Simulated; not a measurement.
Debugging a frozen displacement of one atom of CdPt, space group P4/mmm (the DFT code, driven from Python).

Notebook, run cell by cell (the value of a cell's last expression is shown):

```python
import dft
import numpy as np
```

```python
lattice = dft.Lattice.of(
    (2.98546, 0.0, 0.0),
    (0.0, 2.98546, 0.0),
    (0.0, 0.0, 3.84605),
)
sites = [
    ("Cd", (0.0, 0.0, 0.0)),
    ("Pt", (0.5, 0.5, 0.5)),
]
cdpt = dft.Crystal(lattice=lattice)
for symbol, position in sites:
    cdpt = cdpt.atom(symbol, position)

len(cdpt.resolved().sites)
```

    2

```python
inverse = np.linalg.inv(np.array(cdpt.lattice.vectors))
home = np.array(cdpt.sites[0].position)
values = np.linspace(-0.2, 0.2, 5)
energies, pulls = [], []
for shift in values:
    moved = cdpt.move(0, to=home + shift * inverse[2])
    setup = (
        moved.calculation()
        .functional(dft.Functional.PBESOL)
        .basis(550)
        .kpoints(mesh=(9, 9, 7))
        .occupations("fixed")
        .scf(max_iterations=85)
        .forces()
    )
    report = setup.run(threads=1).report
    energies.append(report["free_energy_ev"])
    pulls.append(report["forces_ev_ang"][0][2])

print("shift (A)   dE (eV)   force along z (eV/A)")
for shift, e, f in zip(values, energies, pulls):
    print(f"{shift:8.3f} {e - energies[2]:10.5f} {f:12.4f}")
print(f"stiffness from energies {2 * np.polyfit(values, energies, 2)[0]:.3f}, from forces {-np.polyfit(values, pulls, 1)[0]:.3f} eV/A^2")
```

    RunWarning: iter 1: σ=0 fill of 19 bands saw a band overlap (occupied 22.0002 eV > unoccupied 17.8763 eV) — on an unconverged iterate often a transient of an unconverged empty band; one that stands at the close is told there (band_overlap_at_count); if the run fails to converge, the spectrum is likely genuinely metallic at σ=0 — use a smearing of finite width or the tetrahedron method (which not every kind of run takes: see the entry of scf.occupations.method in the input reference), with at least one empty band (raise scf.n_extra_bands, or leave it out; where the count is already the smallest k-point's plane-wave count, raise basis.ecutwfc first)
    Traceback (most recent call last):
      File "<cell 3>", line 16, in <module>
        report = setup.run(threads=1).report
                 ~~~~~~~~~^^^^^^^^^^^
      ...
    dft.NonConvergedError: did not converge after 85 iterations: dr2 = 5.37e-4 (threshold 1.00e-7), under the density mixer `msr1`, which `scf.mixing.algorithm: auto` chose by the deck's other keys (type `scf.mixing.algorithm: msr1` to keep it); at k-index 11, counted from 0 in this SCF's own list of k-points, the highest band that the last eigensolve's fill by count filled, 17.641798 eV, and the lowest that it left empty, 17.645196 eV, lay 3.398e-3 eV apart, the closest at any k-point: where those lie closer than the levels still move from one iteration to the next, and no symmetry of the run holds them equal, such a fill need not settle, and opposed starting moments at zero total moment, or else a narrow smearing, may settle it (`scf.occupations.method`, Limitations, in the input reference); raise `scf.max_iter`, which need not help a stalled SCF, or adjust the mixing (`scf.mixing`) or, under a smearing, its width (`scf.occupations.width`, in either direction: another width is another result); this SCF holds its density and magnetisation to the symmetry operations that it keeps, and cannot end on a state that breaks one of them: if the state sought breaks one, re-run with [...]

Find the fault and give the corrected session.

The fault: fixed occupations, though the bands overlap at this level of theory. The change:

```diff
--- before
+++ after
@@
         .kpoints(mesh=(9, 9, 7))
-        .occupations("fixed")
+        .occupations("Fermi-Dirac", width=0.05)
         .scf(max_iterations=85)
```

The cells in order, each with its output:

(earlier cells as before)

**Cell 3**
```python
inverse = np.linalg.inv(np.array(cdpt.lattice.vectors))
home = np.array(cdpt.sites[0].position)
values = np.linspace(-0.2, 0.2, 5)
energies, pulls = [], []
for shift in values:
    moved = cdpt.move(0, to=home + shift * inverse[2])
    setup = (
        moved.calculation()
        .functional(dft.Functional.PBESOL)
        .basis(550)
        .kpoints(mesh=(9, 9, 7))
        .occupations("Fermi-Dirac", width=0.05)
        .scf(max_iterations=85)
        .forces()
    )
    report = setup.run(threads=1).report
    energies.append(report["free_energy_ev"])
    pulls.append(report["forces_ev_ang"][0][2])

print("shift (A)   dE (eV)   force along z (eV/A)")
for shift, e, f in zip(values, energies, pulls):
    print(f"{shift:8.3f} {e - energies[2]:10.5f} {f:12.4f}")
print(f"stiffness from energies {2 * np.polyfit(values, energies, 2)[0]:.3f}, from forces {-np.polyfit(values, pulls, 1)[0]:.3f} eV/A^2")
```
Output:
```text
shift (A)   dE (eV)   force along z (eV/A)
  -0.200    0.13943       1.4139
  -0.100    0.03448       0.6922
   0.000    0.00000       0.0000
   0.100    0.03448      -0.6922
   0.200    0.13943      -1.4139
stiffness from energies 6.982, from forces 7.040 eV/A^2
```

Notes:
- The run is spin-unpolarised.
- The mesh is modest for a metal, so energies can be off by several to tens of meV an atom and pressures by half a GPa or more; differences at equal mesh fare better.
- In a metal a curvature from energy changes of a few meV or less hangs on mesh and smearing, in size and even in sign.
- Spin-orbit coupling, which matters for elements this heavy, is left out.
- The structure comes from a database of computed cells and needn't be a stable or known phase.
- All periodic images of the atom move with it, so the curvature is one diagonal element of the zone-centre force constants and no normal mode; a positive value doesn't exclude soft modes in which several atoms move.
- Wall time of the script: 16 s on 1 thread of Intel(R) Xeon(R) Processor @ 2.30GHz, with other jobs on the host, peak memory 0.57 GiB.
